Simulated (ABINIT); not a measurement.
# Cr3As (Fm-3m) in ABINIT: equation of state with LDA

Aim: the equation of state of Cr3As with LDA.

Everything below comes from runs of ABINIT 10.8.3 (patched build). Logs are shortened: lines on timing, memory, paths and dates and some standing lists are left out, and cuts for length are marked. The log counts tension as positive stress, the text compression.

## Step 1: The crystal as given

Symmetry: Fm-3m, No. 225, cubic system. The conventional cell has a = 5.775 Å, b = 5.775 Å, c = 5.775 Å, α = 90.00°, β = 90.00°, γ = 90.00°. Around As (site symmetry m-3m) lie 8 Cr at 2.50 Å. Around Cr (site symmetry m-3m) lie 8 Cr at 2.50 Å. Cr (site symmetry -43m) has 4 As at 2.50 Å and 4 Cr at 2.50 Å as nearest neighbours.

The cell comes from a database or a generator and needn't be the stable form of this composition.

## Step 2: Equation of state, LDA, collinear spin, ferromagnetic start

Input file run.abi:

```
# Datasets: one volume each
ndtset 7
getwfk -1
scalecart1 3*0.9795861087
scalecart2 3*0.9864848297
scalecart3 3*0.9932883884
scalecart4 3*1.0000000000
scalecart5 3*1.0066227096
scalecart6 3*1.0131594038
scalecart7 3*1.0196128224

# Pseudopotentials
pp_dirpath "./"
pseudos "As.LDA_PW-JTH.xml, Cr.LDA_PW-JTH.xml"

# Structure
acell 4.0832305344 4.0832305344 4.0832305344 Angstrom
rprim
     0.0000000000     0.7071067812     0.7071067812
     0.7071067812     0.0000000000     0.7071067812
     0.7071067812     0.7071067812     0.0000000000
ntypat 2
znucl 33 24
natom 4
typat 1 2 2 2
xred
     0.0000000000     0.0000000000     0.0000000000
     0.5000000000     0.5000000000     0.5000000000
     0.7500000000     0.7500000000     0.7500000000
     0.2500000000     0.2500000000     0.2500000000

# Plane-wave basis
ecut 23.0
pawecutdg 45.0

# k points
kptopt 1
ngkpt 5 5 5
nshiftk 1
shiftk 0.0 0.0 0.0

# Exchange and correlation
ixc 7

# Bands and occupations
nband 37
occopt 3
tsmear 0.05 eV

# Spin
nsppol 2
spinat
     0.0000000000     0.0000000000     0.0000000000
     0.0000000000     0.0000000000     3.0000000000
     0.0000000000     0.0000000000     3.0000000000
     0.0000000000     0.0000000000     3.0000000000

# SCF cycle
nstep 100
tolvrs 1.0e-9

# Output
iomode 3
prtwf 1
prtden 0
prteig 0
prtebands 0
enunit 1
```

Potentials or basis: JTH PAW LDA v2.0.

Command:

```console
$ abinit run.abi > log 2>&1
```

run.abo:

```text
.Version 10.8.3 of ABINIT
 DATASET    1 : space group Fm -3 m (#225); Bravais cF (face-center cubic)
================================================================================
 Values of the parameters that define the memory need for DATASET  1.
     intxc =       0    ionmov =       0      iscf =      17    lmnmax =      18
     lnmax =       6     mgfft =      36  mpssoang =       3    mqgrid =    3001
     natom =       4  nloc_mem =       2    nspden =       2   nspinor =       1
    nsppol =       2      nsym =      48    n1xccc =       1    ntypat =       2
    occopt =       3   xclevel =       1
       mpw =        1616          nfft =       46656          nkpt =          10
 PAW method is used; the additional fine FFT grid is defined by:
   mgfftf=        48    nfftf =    110592
================================================================================
================================================================================
[... 71 lines left out ...]
 DATASET    7 : space group Fm -3 m (#225); Bravais cF (face-center cubic)
================================================================================
 Values of the parameters that define the memory need for DATASET  7.
     intxc =       0    ionmov =       0      iscf =      17    lmnmax =      18
     lnmax =       6     mgfft =      36  mpssoang =       3    mqgrid =    3001
     natom =       4  nloc_mem =       2    nspden =       2   nspinor =       1
    nsppol =       2      nsym =      48    n1xccc =       1    ntypat =       2
    occopt =       3   xclevel =       1
       mpw =        1832          nfft =       46656          nkpt =          10
 PAW method is used; the additional fine FFT grid is defined by:
   mgfftf=        48    nfftf =    110592
================================================================================
================================================================================

--------------------------------------------------------------------------------
------------- Echo of variables that govern the present computation ------------
--------------------------------------------------------------------------------
 -outvars: echo values of preprocessed input variables --------
            acell      7.7161874190E+00  7.7161874190E+00  7.7161874190E+00 Bohr
              amu      7.49215900E+01  5.19961000E+01
             ecut      2.30000000E+01 Hartree
           enunit           1
           getwfk          -1
              ixc           7
           jdtset        1    2    3    4    5    6    7
         kptrlatt        5    0    0      0    5    0      0    0    5
          kptrlen1     3.77933500E+01
          kptrlen2     3.80595092E+01
          kptrlen3     3.83219968E+01
          kptrlen4     3.85809371E+01
          kptrlen5     3.88364474E+01
          kptrlen6     3.90886392E+01
          kptrlen7     3.93376182E+01
            natom           4
            nband          37
           ndtset           7
            ngfft          36      36      36
          ngfftdg          48      48      48
             nkpt          10
           nspden           2
           nsppol           2
            nstep         100
             nsym          48
           ntypat           2
           occopt           3
        pawecutdg      4.50000000E+01 Hartree
           prtden           0
        prtebands           0
           prteig           0
            rprim1     0.0000000000E+00  6.9267198023E-01  6.9267198023E-01
                       6.9267198023E-01  0.0000000000E+00  6.9267198023E-01
                       6.9267198023E-01  6.9267198023E-01  0.0000000000E+00
            rprim2     0.0000000000E+00  6.9755011263E-01  6.9755011263E-01
                       6.9755011263E-01  0.0000000000E+00  6.9755011263E-01
                       6.9755011263E-01  6.9755011263E-01  0.0000000000E+00
            rprim3     0.0000000000E+00  7.0236095512E-01  7.0236095512E-01
                       7.0236095512E-01  0.0000000000E+00  7.0236095512E-01
                       7.0236095512E-01  7.0236095512E-01  0.0000000000E+00
            rprim4     0.0000000000E+00  7.0710678120E-01  7.0710678120E-01
                       7.0710678120E-01  0.0000000000E+00  7.0710678120E-01
                       7.0710678120E-01  7.0710678120E-01  0.0000000000E+00
            rprim5     0.0000000000E+00  7.1178974407E-01  7.1178974407E-01
                       7.1178974407E-01  0.0000000000E+00  7.1178974407E-01
[... 71 lines left out ...]
                       2.7815896559E+00  2.7815896559E+00  2.7815896559E+00
             xred      0.0000000000E+00  0.0000000000E+00  0.0000000000E+00
                       5.0000000000E-01  5.0000000000E-01  5.0000000000E-01
                       7.5000000000E-01  7.5000000000E-01  7.5000000000E-01
                       2.5000000000E-01  2.5000000000E-01  2.5000000000E-01
            znucl       33.00000   24.00000

================================================================================

 chkinp: Checking input parameters for consistency, jdtset=   1.

 chkinp: Checking input parameters for consistency, jdtset=   2.
[... 35 lines left out ...]
 getcut: wavevector=  0.0000  0.0000  0.0000  ngfft=  36  36  36
         ecut(hartree)=     23.000   => boxcut(ratio)=   2.20611

 getcut : COMMENT -
  Note that boxcut > 2.2 ; recall that boxcut=Gcut(box)/Gcut(sphere) = 2
  is sufficient for exact treatment of convolution.
  Such a large boxcut is a waste : you could raise ecut
  e.g. ecut=   27.984915 Hartrees makes boxcut=2

 Fine grid specifications (used for densities):

 getcut: wavevector=  0.0000  0.0000  0.0000  ngfft=  48  48  48
         ecut(hartree)=     45.000   => boxcut(ratio)=   2.10293

--- Pseudopotential description ------------------------------------------------
- pspini: atom type   1  psp file is ./As.LDA_PW-JTH.xml
 Pseudopotential format is: paw10
 basis_size (lnmax)=  6 (lmn_size= 18), orbitals=   0   0   1   1   2   2
 Spheres core radius: rc_sph= 2.10391912
 Shapefunction is BESSEL type: shapef(r,l)=aa(1,l)*jl(q(1,l)*r)+aa(2,l)*jl(q(2,l)*r)
 Radius for shape functions =  1.70360438
 Compensation charge density is not taken into account in XC energy/potential

- pspini: atom type   2  psp file is ./Cr.LDA_PW-JTH.xml
 Pseudopotential format is: paw10
 basis_size (lnmax)=  6 (lmn_size= 18), orbitals=   0   0   1   1   2   2
 Spheres core radius: rc_sph= 2.10817612
 Shapefunction is SIN type: shapef(r)=[sin(pi*r/rshp)/(pi*r/rshp)]**2
 Radius for shape functions =  1.80035846
 Compensation charge density is not taken into account in XC energy/potential

   5.81300417E+03                                ecore*ucvol(ha*bohr**3)
--------------------------------------------------------------------------------

================================================================================

--- !BeginCycle
iteration_state: {dtset: 1, }
solver: {iscf: 17, nstep: 100, nline: 4, wfoptalg: 10, }
tolerances: {tolvrs: 1.00E-09, }
...

     iter   Etot(hartree)      deltaE(h)  residm     nres2   difmagsph maxmagsph
 ETOT  1  -372.80238756321    -3.728E+02 7.107E+00 4.132E+02 8.477E-01 8.477E-01
 ETOT  2  -377.00988422701    -4.207E+00 2.010E-01 4.315E+02 3.755E-01 8.228E-01
 ETOT  3  -377.32014630695    -3.103E-01 9.655E-02 1.156E+03 4.434E-01 3.795E-01
 ETOT  4  -376.71545600514     6.047E-01 6.530E-02 8.874E+01 1.694E-01 5.489E-01
 ETOT  5  -376.74899746187    -3.354E-02 1.641E-02 2.127E+02 1.894E-01 3.595E-01
 ETOT  6  -376.69929130881     4.971E-02 1.402E-01 3.354E+01 6.350E-02 3.562E-01
 ETOT  7  -376.71760786572    -1.832E-02 4.886E-03 8.320E+01 1.514E-01 2.048E-01
 ETOT  8  -376.69160652825     2.600E-02 2.065E-03 1.807E+00 5.095E-02 2.558E-01
 ETOT  9  -376.69221922532    -6.127E-04 2.755E-04 2.134E-01 1.814E-02 2.449E-01
 ETOT 10  -376.69228335614    -6.413E-05 4.697E-05 2.515E-01 9.125E-03 2.510E-01
[... 71 further cycles ...]
 ETOT 82  -376.69245028045     1.991E-08 6.864E-09 2.046E-05 1.549E-03 3.874E-01
 ETOT 83  -376.69245028004     4.080E-10 1.022E-09 2.884E-06 3.598E-04 3.871E-01
 ETOT 84  -376.69245028168    -1.636E-09 4.159E-10 4.151E-06 3.471E-04 3.867E-01
 ETOT 85  -376.69245028209    -4.173E-10 2.067E-10 8.179E-07 2.657E-04 3.870E-01
 ETOT 86  -376.69245028223    -1.399E-10 7.868E-11 1.656E-07 2.437E-04 3.873E-01
 ETOT 87  -376.69245028231    -7.981E-11 8.909E-12 3.848E-08 7.179E-06 3.873E-01
 ETOT 88  -376.69245028231     3.979E-12 3.523E-12 1.116E-08 5.400E-06 3.873E-01
 ETOT 89  -376.69245028231    -2.899E-12 2.097E-12 2.612E-09 3.102E-05 3.873E-01
 ETOT 90  -376.69245028231    -1.194E-12 8.381E-14 2.222E-09 7.259E-07 3.873E-01
 ETOT 91  -376.69245028231    -3.979E-13 9.311E-14 2.612E-10 2.688E-06 3.873E-01
[... 1548 lines left out ...]
-Cartesian components of stress tensor (GPa)         [Pressure= -1.7881E+01 GPa]
- sigma(1 1)=  1.78814174E+01  sigma(3 2)=  0.00000000E+00
- sigma(2 2)=  1.78814174E+01  sigma(3 1)=  0.00000000E+00
- sigma(3 3)=  1.78814174E+01  sigma(2 1)=  0.00000000E+00

== END DATASET(S) ==============================================================
================================================================================

 -outvars: echo values of variables after computation  --------
            acell      7.7161874190E+00  7.7161874190E+00  7.7161874190E+00 Bohr
           etotal1    -3.7669245028E+02
           etotal2    -3.7669239228E+02
           etotal3    -3.7669129908E+02
           etotal4    -3.7668926369E+02
           etotal5    -3.7668638248E+02
           etotal6    -3.7668283251E+02
           etotal7    -3.7667905275E+02
            fcart1    -1.8449307051E-32  7.9946997222E-32 -7.9946997222E-32
                      -1.8449307051E-32  7.9946997222E-32 -7.9946997222E-32
                      -1.4144468739E-31 -4.3048383119E-32  4.3048383119E-32
                       1.7834330149E-31 -1.1684561132E-31  1.1684561132E-31
            fcart2    -1.2213524465E-32  6.1067622324E-32 -1.2213524465E-32
                      -1.2213524465E-32  6.1067622324E-32 -1.2213524465E-32
                       5.7403564984E-31 -5.2518155198E-31  5.7403564984E-31
                      -5.4960860091E-31  4.0304630734E-31 -5.4960860091E-31
            fcart3     1.2129867561E-31 -7.2779205369E-32  7.2779205369E-32
                       1.2129867561E-31 -7.2779205369E-32  7.2779205369E-32
[... 66 lines left out ...]
                       2.8872800001E+00  2.8872800001E+00  2.8872800001E+00
                       4.3309200001E+00  4.3309200001E+00  4.3309200001E+00
                       1.4436400000E+00  1.4436400000E+00  1.4436400000E+00
           xangst5     0.0000000000E+00  0.0000000000E+00  0.0000000000E+00
                       2.9064016171E+00  2.9064016171E+00  2.9064016171E+00
                       4.3596024256E+00  4.3596024256E+00  4.3596024256E+00
                       1.4532008085E+00  1.4532008085E+00  1.4532008085E+00
           xangst6     0.0000000000E+00  0.0000000000E+00  0.0000000000E+00
                       2.9252748835E+00  2.9252748835E+00  2.9252748835E+00
                       4.3879123252E+00  4.3879123252E+00  4.3879123252E+00
                       1.4626374417E+00  1.4626374417E+00  1.4626374417E+00
           xangst7     0.0000000000E+00  0.0000000000E+00  0.0000000000E+00
                       2.9439077099E+00  2.9439077099E+00  2.9439077099E+00
                       4.4158615649E+00  4.4158615649E+00  4.4158615649E+00
                       1.4719538550E+00  1.4719538550E+00  1.4719538550E+00
             xred      0.0000000000E+00  0.0000000000E+00  0.0000000000E+00
                       5.0000000000E-01  5.0000000000E-01  5.0000000000E-01
                       7.5000000000E-01  7.5000000000E-01  7.5000000000E-01
                       2.5000000000E-01  2.5000000000E-01  2.5000000000E-01
 Calculation completed.
```

Wall time 19 min (1 thread of Arm Neoverse V1, shared host); peak memory 0.19 GiB.

What came out:

```
Equilibrium volume : 11.43 Å³/atom (rough: see the caveat)
Bulk modulus       : 276 GPa (rough)
```

Energy against volume, from the lowest point:
```csv
volume (Å³/atom),energy (meV/atom)
11.313,0.00
11.553,0.39
11.794,7.83
12.035,21.68
12.275,41.28
12.516,65.43
12.757,91.14
```

Caveat: the k mesh is coarse (spacing up to 0.38 Å⁻¹), so the values aren't converged; pressures at fixed basis lie under the slope of the energies; the fit is doubtful: noisy points or a state that changes with volume.
